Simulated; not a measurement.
# CH₂BFS: a spread of methods and bases, part 2 of 2

Gaussian basis; the settings change from run to run. Earlier steps stand in the parts before.

**7. revPBE/def2-TZVPP**

Options: atoms shaken by 0.08 Å.

in.yaml reads:

```yaml
crystal:
  periodic: [false, false, false]
  atoms:
    - {symbol: F, position_ang: [-0.327471, -1.984206, 0.349384]}
    - {symbol: B, position_ang: [-0.255492, -0.887106, 0.065638]}
    - {symbol: C, position_ang: [0.305303, 0.410389, 0.070328]}
    - {symbol: S, position_ang: [-1.242300, 0.500195, -0.750804]}
    - {symbol: H, position_ang: [1.208338, 0.878327, -0.462988]}
    - {symbol: H, position_ang: [0.410590, 0.948602, 0.954023]}
basis:
  gaussian: {orbitals: def2-TZVPP}
hamiltonian: {xc: {name: revPBE}}
```

Launch:

```sh
dft run in.yaml --threads 2 --pin off --events-out ev --progress --plain --max-ram 4352MiB
```

The program printed:

```text
Functional definition: revPBE
  name "revPBE"
  cite "Zhang & Yang, Phys. Rev. Lett. 80, 890 (1998) doi:10.1103/PhysRevLett.80.890"
  cite "Perdew, Burke & Ernzerhof, Phys. Rev. Lett. 77, 3865 (1996) doi:10.1103/PhysRevLett.77.3865"
  parameter kappa = 1.245
  parameter beta = 0.06672455060314922
  exchange = pbe_x(kappa = kappa, mu = beta*pi^2/3)
  correlation = pbe_c(beta = beta)
907 factors; their error is unknown
mean field evaluation 1: about -15285.6892 eV, gradient 7.1e1 eV
mean field evaluation 2: about -15260.1108 eV, gradient 1.2e2 eV
mean field evaluation 4: about -15295.8751 eV, gradient 1.4e1 eV
mean field evaluation 8: about -15296.4209 eV, gradient 6.8e-2 eV
mean field evaluation 16: about -15296.4045 eV, gradient 6.1e-5 eV
mean field -15296.40449599 eV, -562.1324969524 hartree, gradient 6.1e-5 eV, S^2 0.000000; 0 other end points of the search recorded, 0 dependent functions left out
reference -15296.40454155 eV, -562.1324986265 hartree; 19, 19 occupied and 144, 144 virtual orbitals, 907 factors
Total energy: -15296.40454155 eV, -562.1324986265 hartree
```

Run time: 1.4 s. Hardware: 2 threads of Arm Neoverse V1, shared host.

**8. SPW92/ANO-RCC-VTZP**

in.yaml reads:

```yaml
crystal:
  periodic: [false, false, false]
  atoms:
    - {symbol: F, position_ang: [-0.281898, -2.086723, 0.294345]}
    - {symbol: B, position_ang: [-0.325683, -0.816470, -0.009438]}
    - {symbol: C, position_ang: [0.385702, 0.526151, 0.078141]}
    - {symbol: S, position_ang: [-1.292947, 0.399633, -0.799368]}
    - {symbol: H, position_ang: [1.202231, 0.783419, -0.590735]}
    - {symbol: H, position_ang: [0.354595, 1.129991, 0.980755]}
basis:
  gaussian: {orbitals: ANO-RCC-VTZP}
hamiltonian: {xc: {name: SPW92}}
```

Same command.

The program printed:

```text
Functional definition: SPW92
  name "SPW92"
  cite "Dirac, Proc. Camb. Phil. Soc. 26, 376 (1930) doi:10.1017/S0305004100016108"
  cite "Slater, Phys. Rev. 81, 385 (1951) doi:10.1103/PhysRev.81.385"
  cite "Perdew & Wang, Phys. Rev. B 45, 13244 (1992) doi:10.1103/PhysRevB.45.13244"
  exchange = slater_x
  correlation = pw_c
1142 factors; their error is unknown
mean field evaluation 1: about -15251.9364 eV, gradient 6.8e1 eV
mean field evaluation 2: about -15223.4436 eV, gradient 1.1e2 eV
mean field evaluation 4: about -15261.5895 eV, gradient 1.5e1 eV
mean field evaluation 8: about -15262.2419 eV, gradient 1.2e-1 eV
mean field evaluation 16: about -15262.2013 eV, gradient 1.9e-4 eV
mean field -15262.20130527 eV, -560.8755528771 hartree, gradient 2.7e-5 eV, S^2 0.000000; 0 other end points of the search recorded, 0 dependent functions left out
reference -15262.20136526 eV, -560.8755550815 hartree; 19, 19 occupied and 133, 133 virtual orbitals, 1142 factors
Total energy: -15262.20136526 eV, -560.8755550815 hartree
Relativity: scalar
```

It took 2.2 s on 2 threads of Arm Neoverse V1, shared host.

**9. CAM-B3LYP/aug-cc-pVDZ**

Changes to in.yaml since step 8:

```diff
@@ -10,3 +10,4 @@
 basis:
-  gaussian: {orbitals: ANO-RCC-VTZP}
-hamiltonian: {xc: {name: SPW92}}
+  gaussian: {orbitals: aug-cc-pVDZ}
+hamiltonian: {xc: {name: CAM-B3LYP}}
+output: {forces: true}
```

Same command.

The program printed:

```text
Functional definition: CAM-B3LYP
  name "CAM-B3LYP"
  cite "Yanai, Tew & Handy, Chem. Phys. Lett. 393, 51 (2004) doi:10.1016/j.cplett.2004.06.011"
  cite "Iikura, Tsuneda, Yanai & Hirao, J. Chem. Phys. 115, 3540 (2001) doi:10.1063/1.1383587"
  cite "Becke, Phys. Rev. A 38, 3098 (1988) doi:10.1103/PhysRevA.38.3098"
  cite "Lee, Yang & Parr, Phys. Rev. B 37, 785 (1988) doi:10.1103/PhysRevB.37.785"
  cite "Vosko, Wilk & Nusair, Can. J. Phys. 58, 1200 (1980) doi:10.1139/p80-159"
  parameter alpha = 0.19
  parameter beta = 0.46
  parameter omega = 0.33/bohr
  parameter ac = 0.81
  # Exact exchange under (alpha + beta erf(omega r))/r, Becke's under what is left of 1/r.
  exchange = (1 - alpha - beta)*b88_x + beta*b88_x_sr(omega) + alpha*exact_x + beta*exact_x_lr(omega)
  correlation = (1 - ac)*vwn5_c + ac*lyp_c
1125 factors; integrals over basis functions are off by at most 5.6e-4 eV
473 factors; integrals over basis functions are off by at most 1.3e-5 eV
mean field evaluation 1: about -15293.9579 eV, gradient 4.5e1 eV
mean field evaluation 2: about -15293.2607 eV, gradient 4.8e1 eV
mean field evaluation 4: about -15298.3446 eV, gradient 1.7e0 eV
mean field evaluation 8: about -15298.3694 eV, gradient 1.7e-1 eV
mean field evaluation 16: about -15298.3694 eV, gradient 2.6e-5 eV
mean field -15298.36943511 eV, -562.2047071330 hartree, gradient 2.6e-5 eV, S^2 0.000000; 0 other end points of the search recorded, 0 dependent functions left out
the calculation of the forces begins
reference -15298.36957055 eV, -562.2047121104 hartree; 19, 19 occupied and 95, 95 virtual orbitals, 1125 factors
Total energy: -15298.36957055 eV, -562.2047121104 hartree
Atom 0 at    -0.281898    -2.086723     0.294345 Å, force     0.004534    -0.731543     0.163788 eV/Å
Atom 1 at    -0.325683    -0.816470    -0.009438 Å, force     0.165485     0.592419    -0.041448 eV/Å
Atom 2 at     0.385702     0.526151     0.078141 Å, force     0.154006    -0.089808     0.102983 eV/Å
Atom 3 at    -1.292947     0.399633    -0.799368 Å, force    -0.465015     0.130980    -0.279725 eV/Å
Atom 4 at     1.202231     0.783419    -0.590735 Å, force     0.140445     0.020340    -0.102535 eV/Å
Atom 5 at     0.354595     1.129991     0.980755 Å, force     0.000546     0.077612     0.156937 eV/Å
Dipole moment:     0.219821     0.153159     0.084786 e Å
```

It took 3 s on 2 threads of Arm Neoverse V1, shared host.

Largest force 0.750 eV/Å, dipole 1.35 D.

**10. r2SCANh/def2-mTZVPP**

Set apart from the defaults: charge -1, multiplicity 2, a point charge of 2.00 e beside it, D3(BJ) with three-body dispersion.

Changes to in.yaml since step 9:

```diff
@@ -10,4 +10,5 @@
 basis:
-  gaussian: {orbitals: aug-cc-pVDZ}
-hamiltonian: {xc: {name: CAM-B3LYP}}
-output: {forces: true}
+  gaussian: {orbitals: def2-mTZVPP, point_charges: [{charge: 2.00, position_ang: [4.701, 0.074, -0.001]}]}
+total_charge: -1
+magnetization: {spin_polarized: true, initial_magnetization: 1}
+hamiltonian: {xc: {name: r2SCANh}, dispersion: d3bjatm}
```

Launched as before.

The program printed:

```text
Functional definition: r2SCANh
  name "r2SCANh"
  cite "Bursch, Neugebauer, Ehlert & Grimme, J. Chem. Phys. 156, 134105 (2022) doi:10.1063/5.0086040"
  cite "Furness, Kaplan, Ning, Perdew & Sun, J. Phys. Chem. Lett. 11, 8208 (2020) doi:10.1021/acs.jpclett.0c02405"
  cite "Furness, Kaplan, Ning, Perdew & Sun, J. Phys. Chem. Lett. 11, 9248 (2020) doi:10.1021/acs.jpclett.0c03077"
  parent r2scan
  parameter a = 0.1
  parameter k0 = 0.174
  parameter k1 = 0.065
  parameter a1 = 4.9479
  exchange = (1 - a)*r2scan_x(k0 = k0, k1 = k1, a1 = a1) + a*exact_x
  correlation = r2scan_c
874 factors; their error is unknown
mean field evaluation 1: about -15298.0697 eV, gradient 3.2e1 eV
mean field evaluation 2: about -15289.3407 eV, gradient 5.2e1 eV
mean field evaluation 4: about -15303.1349 eV, gradient 2.4e0 eV
mean field evaluation 8: about -15303.1720 eV, gradient 1.2e-1 eV
mean field evaluation 16: about -15303.1876 eV, gradient 1.9e-3 eV
mean field -15303.18755501 eV, -562.3817697736 hartree, gradient 2.4e-5 eV, S^2 0.753265; 3 other end points of the search recorded, 0 dependent functions left out
reference -15303.18756795 eV, -562.3817702492 hartree; 20, 19 occupied and 79, 80 virtual orbitals, 874 factors
Total energy: -15303.21585629 eV, -562.3828098265 hartree
```

Run time: 6 s. Hardware: 2 threads of Arm Neoverse V1, shared host.

⟨S²⟩ 0.753.

**11. All runs side by side**

| level | charge | multiplicity | geometry | functions | energy (eV) | time |
| --- | --- | --- | --- | --- | --- | --- |
| r2SCAN/6-31G* | 0 | 1 | relaxed | 68 | -15295.856 | 1.9 s |
| BHLYP/def2-SVPD | 0 | 1 | relaxed, point charge | 106 | -15290.931 | 2 s |
| RPBE/cc-pVTZ | 0 | 1 | shaken | 152 | -15301.074 | 6.5 s |
| BLYP/def2-TZVP | 0 | 1 | relaxed | 142 | -15329.984 | 0.95 s |
| HSE06/aug-cc-pVDZ | 0 | 1 | shaken | 114 | -15290.552 | 2.1 s |
| revPBE/def2-TZVPP | 0 | 1 | shaken | 163 | -15296.405 | 1.4 s |
| SPW92/ANO-RCC-VTZP | 0 | 1 | relaxed | 152 | -15262.201 | 2.2 s |
| CAM-B3LYP/aug-cc-pVDZ | 0 | 1 | relaxed | 114 | -15298.370 | 3 s |
| r2SCANh/def2-mTZVPP | -1 | 2 | relaxed, point charge | 99 | -15303.216 | 6 s |

**12. Outcome**

The summary covers parts 1 to 2.

```
                                         quantity                   value
                                             runs                       9
                                         quickest  BLYP/def2-TZVP, 0.95 s
                                          slowest     RPBE/cc-pVTZ, 6.5 s
spread of total energies, same state and geometry                 67.8 eV
                  dipole, same state and geometry          1.35 to 1.37 D
```

Run time spans a factor of 7, from BLYP/def2-TZVP to RPBE/cc-pVTZ. The jobs differ in tasks and options as well as level. The totals spread over 68 eV; they can't be compared across methods or bases. Some of these runs are scalar-relativistic and others not, which shifts the totals of all-electron atoms past neon by eV; core potentials, where a basis has them, take the core out of the total altogether. At the PBE0-D4/def2-TZVP geometry and in the same state, runs without warnings or point charges leave forces up to 0.75 eV/Å (CAM-B3LYP/aug-cc-pVDZ), against 3.8 eV/Å where the atoms were moved.
